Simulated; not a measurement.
# C2H4FNSi: one molecule under many settings

How do the results and run time of C2H4FNSi respond when the settings are drawn wide?

Program: an electronic-structure code, Gaussian basis. Level of theory: the settings change from run to run. These are calculated values, not measurements.

### Step 1. The molecule

The structure was relaxed beforehand with PBE0-D4 in a triple-zeta def2 set.

SMILES `N=C1[SiH2]C1F`, 9 atoms, charge 0, spin multiplicity 1.

Atoms are counted from 1 here; the program's logs count them from 0.

Bond lengths: N1–C2 1.258 Å, N1–H6 1.020 Å, C2–Si3 1.875 Å, C2–C4 1.477 Å, Si3–C4 1.901 Å, Si3–H7 1.479 Å, Si3–H8 1.482 Å, C4–F5 1.358 Å, C4–H9 1.097 Å. Angles: C2–N1–H6 111.3°, N1–C2–Si3 149.7°, N1–C2–C4 133.9°, Si3–C2–C4 67.9°, C2–Si3–C4 46.1°, C2–Si3–H7 113.8°, C2–Si3–H8 127.3°, C4–Si3–H7 121.2°, C4–Si3–H8 117.3°, H7–Si3–H8 114.5°, C2–C4–Si3 66.0°, C2–C4–F5 122.1°, C2–C4–H9 111.1°, Si3–C4–F5 131.6°, Si3–C4–H9 106.8°, F5–C4–H9 111.5°.

### Step 2. wB97M-V/STO-3G

Options: unrestricted orbitals.

in.yaml reads:

```yaml
crystal:
  periodic: [false, false, false]
  atoms:
    - {symbol: N, position_ang: [-0.318948, 1.477831, -1.283416]}
    - {symbol: C, position_ang: [-0.249800, 0.436707, -0.581083]}
    - {symbol: Si, position_ang: [0.773782, -0.941656, 0.172492]}
    - {symbol: C, position_ang: [-0.705293, 0.086905, 0.780097]}
    - {symbol: F, position_ang: [-0.813925, 1.014055, 1.766135]}
    - {symbol: H, position_ang: [0.253553, 1.396715, -2.123844]}
    - {symbol: H, position_ang: [2.163172, -0.547189, 0.490060]}
    - {symbol: H, position_ang: [0.569461, -2.400909, 0.017072]}
    - {symbol: H, position_ang: [-1.583602, -0.568759, 0.745487]}
basis:
  gaussian: {orbitals: STO-3G}
magnetization: {spin_polarized: true, initial_magnetization: 0}
hamiltonian: {xc: {name: wB97M-V}}
```

Run with:

```sh
dft run in.yaml --threads 2 --pin off --events-out ev --progress --plain --max-ram 4352MiB
```

Log, cut to the lines that bear on the results:

```text
Functional definition: wB97M-V
  name "wB97M-V"
  cite "Mardirossian & Head-Gordon, J. Chem. Phys. 144, 214110 (2016) doi:10.1063/1.4952647"
  cite "Becke, J. Chem. Phys. 107, 8554 (1997) doi:10.1063/1.475007"
  cite "Vydrov & Van Voorhis, J. Chem. Phys. 133, 244103 (2010) doi:10.1063/1.3521275"
  # Of w^i u^j: cxij and so on, Table III.
[...]
  gx(w, u) = 1 - cx + cx01*u + cx10*w
  gss(w, u) = css00 + css04*u^4 + css10*w + css20*w^2 + css43*w^4*u^3
  gos(w, u) = cos00 + cos10*w + (cos20 + cos21*u)*w^2 + (cos60 + cos61*u)*w^6
[...]
      + integral(e_c_pw_mod_opposite_spin*gos(b97_w_opposite, b97_u_opposite)) + vv10(b, c)
433 factors; integrals over basis functions are off by at most 3.4e-5 eV
162 factors; integrals over basis functions are off by at most 1.3e-6 eV
[...]
mean field -14044.69693849 eV, -516.1330926521 hartree, gradient 3.7e-5 eV, S^2 0.000000; 0 other end points of the search recorded, 0 dependent functions left out
reference -14044.69696325 eV, -516.1330935618 hartree; 23, 23 occupied and 10, 10 virtual orbitals, 433 factors
Total energy: -14044.69696325 eV, -516.1330935618 hartree
```

Run time: 2.7 s. Hardware: 2 threads of Intel Xeon 6975P-C, shared host.

⟨S²⟩ 0.000.

### Step 3. PBE-QIDH/x2c-TZVPPall

Set apart from the defaults: unrestricted orbitals.

Edit in.yaml of step 2 so:

```diff
@@ -13,4 +13,4 @@
 basis:
-  gaussian: {orbitals: STO-3G}
+  gaussian: {orbitals: x2c-TZVPPall}
 magnetization: {spin_polarized: true, initial_magnetization: 0}
-hamiltonian: {xc: {name: wB97M-V}}
+hamiltonian: {xc: {name: PBE-QIDH}}
```

The command is unchanged.

Log, cut to the lines that bear on the results:

```text
Functional definition: PBE-QIDH
  name "PBE-QIDH"
  cite "Brémond, Sancho-García, Pérez-Jiménez & Adamo, J. Chem. Phys. 141, 031101 (2014) doi:10.1063/1.4890314"
  cite "Perdew, Burke & Ernzerhof, Phys. Rev. Lett. 77, 3865 (1996) doi:10.1103/PhysRevLett.77.3865"
[...]
1346 factors; integrals over basis functions are off by at most 1.1e-3 eV
[...]
mean field -14221.44127133 eV, -522.6283270821 hartree, gradient 3.8e-6 eV, S^2 0.000000; 2 other end points of the search recorded, 0 dependent functions left out
9 core orbitals not correlated: weight in the atoms' cores, before any rotation towards them, 1.000 or more for the frozen orbitals, at most 0.000 for the correlated occupied ones
reference -14221.44128290 eV, -522.6283275076 hartree; 14, 14 occupied and 199, 199 virtual orbitals, 1346 factors
second order -27.21990419 eV of doubles, -0.00000000 eV of singles
Total energy: -14230.51458430 eV, -522.9617651838 hartree
Relativity: scalar
```

Run time: 10 s. Hardware: 2 threads of Intel Xeon 6975P-C, shared host; peak memory 0.61 GiB.

⟨S²⟩ 0.000.

### Step 4. BLYP/def2-SVPD

This run has charge +1, multiplicity 2, density fitting with cc-pVTZ-jkfit, the search for lower states set to full.

Edit in.yaml of step 3 so:

```diff
@@ -13,4 +13,7 @@
 basis:
-  gaussian: {orbitals: x2c-TZVPPall}
-magnetization: {spin_polarized: true, initial_magnetization: 0}
-hamiltonian: {xc: {name: PBE-QIDH}}
+  gaussian: {orbitals: def2-SVPD, fitting: {mean_field: cc-pVTZ-jkfit}}
+total_charge: 1
+magnetization: {spin_polarized: true, initial_magnetization: 1}
+hamiltonian: {xc: {name: BLYP}}
+scf: {lower_state_search: full}
+output: {forces: true}
```

Same command.

Log, cut to the lines that bear on the results:

```text
Functional definition: BLYP
  name "BLYP"
  cite "Becke, Phys. Rev. A 38, 3098 (1988) doi:10.1103/PhysRevA.38.3098"
  cite "Lee, Yang & Parr, Phys. Rev. B 37, 785 (1988) doi:10.1103/PhysRevB.37.785"
[...]
557 factors; integrals over basis functions are off by at most 2.1e-1 eV
[...]
mean field -14203.71714517 eV, -521.9769774596 hartree, gradient 2.5e-5 eV, S^2 0.752491; 4 other end points of the search recorded, 0 dependent functions left out
[...]
reference -14203.71751323 eV, -521.9769909858 hartree; 23, 22 occupied and 116, 117 virtual orbitals, 557 factors
Total energy: -14203.71751323 eV, -521.9769909858 hartree
Atom 0 at    -0.318948     1.477831    -1.283416 Å, force     0.866075    -2.264051     0.048680 eV/Å
Atom 1 at    -0.249800     0.436707    -0.581083 Å, force    -2.657922     3.215950    -0.184084 eV/Å
Atom 2 at     0.773782    -0.941656     0.172492 Å, force     1.749742    -1.874397     1.618146 eV/Å
Atom 3 at    -0.705293     0.086905     0.780097 Å, force    -0.033307    -0.283469     0.659845 eV/Å
Atom 4 at    -0.813925     1.014055     1.766135 Å, force     0.320989     0.097870    -0.380270 eV/Å
Atom 5 at     0.253553     1.396715    -2.123844 Å, force     0.324759     1.252117    -1.039639 eV/Å
Atom 6 at     2.163172    -0.547189     0.490060 Å, force     0.123513     0.269844    -0.209985 eV/Å
Atom 7 at     0.569461    -2.400909     0.017072 Å, force    -0.288134    -0.019776    -0.409484 eV/Å
Atom 8 at    -1.583602    -0.568759     0.745487 Å, force    -0.405715    -0.394088    -0.103210 eV/Å
Dipole moment:     0.384583    -0.557613    -0.649794 e Å
```

It took 6.5 s on 2 threads of Intel Xeon 6975P-C, shared host.

Largest force 4.176 eV/Å, ⟨S²⟩ 0.752.

### Step 5. RPBE/def2-SVP

This run has atoms shaken by 0.08 Å, a point charge of -1.00 e beside it.

in.yaml reads:

```yaml
crystal:
  periodic: [false, false, false]
  atoms:
    - {symbol: N, position_ang: [-0.440367, 1.387875, -1.254871]}
    - {symbol: C, position_ang: [-0.184948, 0.279300, -0.530894]}
    - {symbol: Si, position_ang: [0.693734, -0.885894, 0.200889]}
    - {symbol: C, position_ang: [-0.842933, -0.007788, 0.691453]}
    - {symbol: F, position_ang: [-0.907382, 0.956954, 1.782877]}
    - {symbol: H, position_ang: [0.225972, 1.274524, -2.128875]}
    - {symbol: H, position_ang: [2.096464, -0.469413, 0.668177]}
    - {symbol: H, position_ang: [0.640192, -2.466510, -0.000044]}
    - {symbol: H, position_ang: [-1.543463, -0.534497, 0.691598]}
basis:
  gaussian: {orbitals: def2-SVP, point_charges: [{charge: -1.00, position_ang: [6.011, 0.106, -0.933]}]}
hamiltonian: {xc: {name: RPBE}}
output: {forces: true}
```

Launched as before.

Log, cut to the lines that bear on the results:

```text
Functional definition: RPBE
  name "RPBE"
  cite "Hammer, Hansen & Nørskov, Phys. Rev. B 59, 7413 (1999) doi:10.1103/PhysRevB.59.7413"
  cite "Perdew, Burke & Ernzerhof, Phys. Rev. Lett. 77, 3865 (1996) doi:10.1103/PhysRevLett.77.3865"
[...]
1064 factors; their error is unknown
[...]
mean field -14210.11953364 eV, -522.2122608965 hartree, gradient 9.9e-6 eV, S^2 0.000000; 0 other end points of the search recorded, 0 dependent functions left out
[...]
reference -14210.11956338 eV, -522.2122619893 hartree; 23, 23 occupied and 71, 71 virtual orbitals, 1064 factors
Total energy: -14210.11956338 eV, -522.2122619893 hartree
Atom 0 at    -0.440367     1.387875    -1.254871 Å, force     2.211756    -2.577732    -0.855432 eV/Å
Atom 1 at    -0.184948     0.279300    -0.530894 Å, force    -4.822180     8.262611    -6.464538 eV/Å
Atom 2 at     0.693734    -0.885894     0.200889 Å, force     5.942669    -6.788347     3.096025 eV/Å
Atom 3 at    -0.842933    -0.007788     0.691453 Å, force    10.896722     9.158410     4.266209 eV/Å
Atom 4 at    -0.907382     0.956954     1.782877 Å, force    -0.180734    -0.814340    -1.332545 eV/Å
Atom 5 at     0.225972     1.274524    -2.128875 Å, force    -0.943692     0.586479     1.440612 eV/Å
Atom 6 at     2.096464    -0.469413     0.668177 Å, force    -0.579979    -0.115007    -0.141815 eV/Å
Atom 7 at     0.640192    -2.466510    -0.000044 Å, force    -0.122301     1.211612    -0.023799 eV/Å
Atom 8 at    -1.543463    -0.534497     0.691598 Å, force   -12.329364    -8.896774     0.011210 eV/Å
Dipole moment:     0.473462    -0.524241    -0.285214 e Å
```

It took 1 s on 2 threads of Intel Xeon 6975P-C, shared host.

Largest force 15.204 eV/Å, dipole 3.66 D.

### Step 6. r2SCAN0/cc-pVTZ-DK

Options: charge +1, multiplicity 2, restricted open-shell orbitals, finite nuclei, D3(BJ) dispersion.

in.yaml reads:

```yaml
crystal:
  periodic: [false, false, false]
  atoms:
    - {symbol: N, position_ang: [-0.318948, 1.477831, -1.283416]}
    - {symbol: C, position_ang: [-0.249800, 0.436707, -0.581083]}
    - {symbol: Si, position_ang: [0.773782, -0.941656, 0.172492]}
    - {symbol: C, position_ang: [-0.705293, 0.086905, 0.780097]}
    - {symbol: F, position_ang: [-0.813925, 1.014055, 1.766135]}
    - {symbol: H, position_ang: [0.253553, 1.396715, -2.123844]}
    - {symbol: H, position_ang: [2.163172, -0.547189, 0.490060]}
    - {symbol: H, position_ang: [0.569461, -2.400909, 0.017072]}
    - {symbol: H, position_ang: [-1.583602, -0.568759, 0.745487]}
basis:
  gaussian: {orbitals: cc-pVTZ-DK, nuclear_model: gaussian}
total_charge: 1
magnetization: {spin_polarized: false, initial_magnetization: 1}
hamiltonian: {xc: {name: r2SCAN0}, dispersion: d3bj}
```

The command is unchanged.

Log, cut to the lines that bear on the results:

```text
Warning: the engine holds no damping parameters fitted to this dispersion correction and functional, so the run takes those fitted to r2scan0 beside the three-body term, which d3bj leaves out (hamiltonian.dispersion, under Limitations)
Functional definition: r2SCAN0
  name "r2SCAN0"
  cite "Bursch, Neugebauer, Ehlert & Grimme, J. Chem. Phys. 156, 134105 (2022) doi:10.1063/5.0086040"
  cite "Furness, Kaplan, Ning, Perdew & Sun, J. Phys. Chem. Lett. 11, 8208 (2020) doi:10.1021/acs.jpclett.0c02405"
  cite "Furness, Kaplan, Ning, Perdew & Sun, J. Phys. Chem. Lett. 11, 9248 (2020) doi:10.1021/acs.jpclett.0c03077"
  parent r2scan
[...]
1197 factors; their error is unknown
[...]
mean field -14229.83885372 eV, -522.9369325430 hartree, gradient 3.7e-5 eV, S^2 0.750000; 4 other end points of the search recorded, 0 dependent functions left out
reference -14229.83886327 eV, -522.9369328941 hartree; 23, 22 occupied and 187, 188 virtual orbitals, 1197 factors
Total energy: -14229.89673607 eV, -522.9390596803 hartree
Relativity: scalar
```

Run time: 15 s. Hardware: 2 threads of Intel Xeon 6975P-C, shared host; peak memory 0.86 GiB.

### Step 7. r2SCAN0/cc-pVTZ

This run has density fitting with cc-pVTZ-jkfit, finite nuclei, D4 dispersion, relativity set to scalar.

Edit in.yaml of step 6 so:

```diff
@@ -13,5 +13,3 @@
 basis:
-  gaussian: {orbitals: cc-pVTZ-DK, nuclear_model: gaussian}
-total_charge: 1
-magnetization: {spin_polarized: false, initial_magnetization: 1}
-hamiltonian: {xc: {name: r2SCAN0}, dispersion: d3bj}
+  gaussian: {orbitals: cc-pVTZ, fitting: {mean_field: cc-pVTZ-jkfit}, nuclear_model: gaussian}
+hamiltonian: {xc: {name: r2SCAN0}, dispersion: d4, pseudopotentials: {relativity: scalar}}
```

The command is unchanged.

Log, cut to the lines that bear on the results:

```text
Functional definition: r2SCAN0
  name "r2SCAN0"
  cite "Bursch, Neugebauer, Ehlert & Grimme, J. Chem. Phys. 156, 134105 (2022) doi:10.1063/5.0086040"
  cite "Furness, Kaplan, Ning, Perdew & Sun, J. Phys. Chem. Lett. 11, 8208 (2020) doi:10.1021/acs.jpclett.0c02405"
  cite "Furness, Kaplan, Ning, Perdew & Sun, J. Phys. Chem. Lett. 11, 9248 (2020) doi:10.1021/acs.jpclett.0c03077"
  parent r2scan
[...]
557 factors; integrals over basis functions are off by at most 8.3e-1 eV
[...]
mean field -14236.98078511 eV, -523.1993936807 hartree, gradient 1.8e-5 eV, S^2 0.000000; 0 other end points of the search recorded, 0 dependent functions left out
reference -14236.98079353 eV, -523.1993939901 hartree; 23, 23 occupied and 187, 187 virtual orbitals, 557 factors
Total energy: -14237.03176826 eV, -523.2012672767 hartree
Relativity: scalar
```

Wall time 2.8 s (2 threads of Intel Xeon 6975P-C, shared host).

### Step 8. r2SCAN0/pcseg-2

This run has charge +1, multiplicity 2.

Edit in.yaml of step 7 so:

```diff
@@ -13,3 +13,5 @@
 basis:
-  gaussian: {orbitals: cc-pVTZ, fitting: {mean_field: cc-pVTZ-jkfit}, nuclear_model: gaussian}
-hamiltonian: {xc: {name: r2SCAN0}, dispersion: d4, pseudopotentials: {relativity: scalar}}
+  gaussian: {orbitals: pcseg-2}
+total_charge: 1
+magnetization: {spin_polarized: true, initial_magnetization: 1}
+hamiltonian: {xc: {name: r2SCAN0}}
```

The command is unchanged.

Log, cut to the lines that bear on the results:

```text
Functional definition: r2SCAN0
  name "r2SCAN0"
  cite "Bursch, Neugebauer, Ehlert & Grimme, J. Chem. Phys. 156, 134105 (2022) doi:10.1063/5.0086040"
  cite "Furness, Kaplan, Ning, Perdew & Sun, J. Phys. Chem. Lett. 11, 8208 (2020) doi:10.1021/acs.jpclett.0c02405"
  cite "Furness, Kaplan, Ning, Perdew & Sun, J. Phys. Chem. Lett. 11, 9248 (2020) doi:10.1021/acs.jpclett.0c03077"
  parent r2scan
[...]
1130 factors; their error is unknown
[...]
mean field -14209.58571858 eV, -522.1926435548 hartree, gradient 3.9e-5 eV, S^2 0.764713; 2 other end points of the search recorded, 0 dependent functions left out
reference -14209.58573211 eV, -522.1926440519 hartree; 23, 22 occupied and 187, 188 virtual orbitals, 1130 factors
Total energy: -14209.58573211 eV, -522.1926440519 hartree
```

Wall time 10 s (2 threads of Intel Xeon 6975P-C, shared host); peak memory 0.63 GiB.

⟨S²⟩ 0.765.

### Step 9. SPW92/STO-3G

Edit in.yaml of step 8 so:

```diff
@@ -13,5 +13,4 @@
 basis:
-  gaussian: {orbitals: pcseg-2}
-total_charge: 1
-magnetization: {spin_polarized: true, initial_magnetization: 1}
-hamiltonian: {xc: {name: r2SCAN0}}
+  gaussian: {orbitals: STO-3G}
+hamiltonian: {xc: {name: SPW92}}
+output: {forces: true}
```

The command is unchanged.

Log, cut to the lines that bear on the results:

```text
Functional definition: SPW92
  name "SPW92"
  cite "Dirac, Proc. Camb. Phil. Soc. 26, 376 (1930) doi:10.1017/S0305004100016108"
  cite "Slater, Phys. Rev. 81, 385 (1951) doi:10.1103/PhysRev.81.385"
  cite "Perdew & Wang, Phys. Rev. B 45, 13244 (1992) doi:10.1103/PhysRevB.45.13244"
[...]
433 factors; integrals over basis functions are off by at most 3.4e-5 eV
[...]
mean field -13961.97062804 eV, -513.0929568169 hartree, gradient 7.2e-6 eV, S^2 0.000000; 0 other end points of the search recorded, 0 dependent functions left out
[...]
reference -13961.97064621 eV, -513.0929574845 hartree; 23, 23 occupied and 10, 10 virtual orbitals, 433 factors
Total energy: -13961.97064621 eV, -513.0929574845 hartree
Atom 0 at    -0.318948     1.477831    -1.283416 Å, force    -2.064194     3.096446     0.073073 eV/Å
Atom 1 at    -0.249800     0.436707    -0.581083 Å, force     1.190393    -2.904033     0.526424 eV/Å
Atom 2 at     0.773782    -0.941656     0.172492 Å, force     0.469465    -0.287222    -0.233028 eV/Å
Atom 3 at    -0.705293     0.086905     0.780097 Å, force    -0.025697    -0.214195     1.063353 eV/Å
Atom 4 at    -0.813925     1.014055     1.766135 Å, force     0.007468     0.686637     0.920671 eV/Å
Atom 5 at     0.253553     1.396715    -2.123844 Å, force     1.687532    -0.201952    -2.151625 eV/Å
Atom 6 at     2.163172    -0.547189     0.490060 Å, force    -0.603791    -0.204298    -0.119341 eV/Å
Atom 7 at     0.569461    -2.400909     0.017072 Å, force     0.068012     0.651204     0.056406 eV/Å
Atom 8 at    -1.583602    -0.568759     0.745487 Å, force    -0.729188    -0.622588    -0.135933 eV/Å
Dipole moment:     0.287546    -0.486387    -0.082110 e Å
```

Wall time 0.4 s (2 threads of Intel Xeon 6975P-C, shared host).

Largest force 3.722 eV/Å, dipole 2.74 D.

### Step 10. PBE0/def2-TZVPD

Options: coordinates scaled by 1.05, a grid of angular degree 23, D3(BJ) dispersion.

in.yaml reads:

```yaml
crystal:
  periodic: [false, false, false]
  atoms:
    - {symbol: N, position_ang: [-0.334895, 1.551722, -1.347587]}
    - {symbol: C, position_ang: [-0.262290, 0.458542, -0.610137]}
    - {symbol: Si, position_ang: [0.812472, -0.988738, 0.181116]}
    - {symbol: C, position_ang: [-0.740558, 0.091251, 0.819102]}
    - {symbol: F, position_ang: [-0.854621, 1.064757, 1.854441]}
    - {symbol: H, position_ang: [0.266231, 1.466551, -2.230036]}
    - {symbol: H, position_ang: [2.271331, -0.574549, 0.514563]}
    - {symbol: H, position_ang: [0.597934, -2.520954, 0.017926]}
    - {symbol: H, position_ang: [-1.662782, -0.597197, 0.782762]}
basis:
  gaussian: {orbitals: def2-TZVPD, final_grid: {core_spheres: 8, valence_spheres: 7, degree: 23}}
hamiltonian: {xc: {name: PBE0}, dispersion: d3bj}
```

Launched as before.

Log:

```text
Functional definition: PBE0
  name "PBE0"
  cite "Adamo & Barone, J. Chem. Phys. 110, 6158 (1999) doi:10.1063/1.478522"
  cite "Perdew, Burke & Ernzerhof, Phys. Rev. Lett. 77, 3865 (1996) doi:10.1103/PhysRevLett.77.3865"
  parent pbe
  parameter a = 0.25
  parameter kappa = 0.804
  parameter beta = 0.06672455060314922
  exchange = (1 - a)*pbe_x(kappa = kappa, mu = beta*pi^2/3) + a*exact_x
  correlation = pbe_c(beta = beta)
1224 factors; their error is unknown
mean field evaluation 1: about -14206.5393 eV, gradient 5.2e1 eV
mean field evaluation 2: about -14180.2905 eV, gradient 1.1e2 eV
mean field evaluation 4: about -14212.4788 eV, gradient 1.4e1 eV
mean field evaluation 8: about -14212.9342 eV, gradient 1.1e-1 eV
mean field evaluation 16: about -14212.9434 eV, gradient 1.6e-4 eV
mean field -14212.94337460 eV, -522.3160351377 hartree, gradient 5.5e-5 eV, S^2 0.000000; 0 other end points of the search recorded, 0 dependent functions left out
reference -14212.94341807 eV, -522.3160367349 hartree; 23, 23 occupied and 207, 207 virtual orbitals, 1224 factors
Total energy: -14213.09772936 eV, -522.3217075705 hartree
```

Run time: 1.9 s. Hardware: 2 threads of Intel Xeon 6975P-C, shared host.

### Step 11. All runs side by side

```csv
level,charge,multiplicity,geometry,functions,energy (eV),time
wB97M-V/STO-3G,0,1,relaxed,33,-14044.697,2.7 s
PBE-QIDH/x2c-TZVPPall,0,1,relaxed,222,-14230.515,10 s
BLYP/def2-SVPD,1,2,relaxed,139,-14203.718,6.5 s
RPBE/def2-SVP,0,1,"shaken, point charge",94,-14210.120,1 s
r2SCAN0/cc-pVTZ-DK,1,2,relaxed,210,-14229.897,15 s
r2SCAN0/cc-pVTZ,0,1,relaxed,210,-14237.032,2.8 s
r2SCAN0/pcseg-2,1,2,relaxed,210,-14209.586,10 s
SPW92/STO-3G,0,1,relaxed,33,-13961.971,0.4 s
PBE0/def2-TZVPD,0,1,scaled,230,-14213.098,1.9 s
```

### Step 12. Results

| quantity | value |
| --- | --- |
| runs | 9 |
| quickest | SPW92/STO-3G, 0.4 s |
| slowest | r2SCAN0/cc-pVTZ-DK, 15 s |
| spread of total energies, same state and geometry | 275.1 eV |

**Reading.** r2SCAN0/cc-pVTZ-DK took 36 times as long as SPW92/STO-3G. The jobs differ in tasks and options as well as level. Total energies at one charge and spin differ by 275 eV between levels, so only differences within one level mean anything. Some of these runs are scalar-relativistic and others not, which shifts the totals of all-electron atoms past neon by eV; core potentials, where a basis has them, take the core out of the total altogether. At the PBE0-D4/def2-TZVP geometry and in the same state, runs without warnings or point charges leave forces up to 3.72 eV/Å (SPW92/STO-3G).
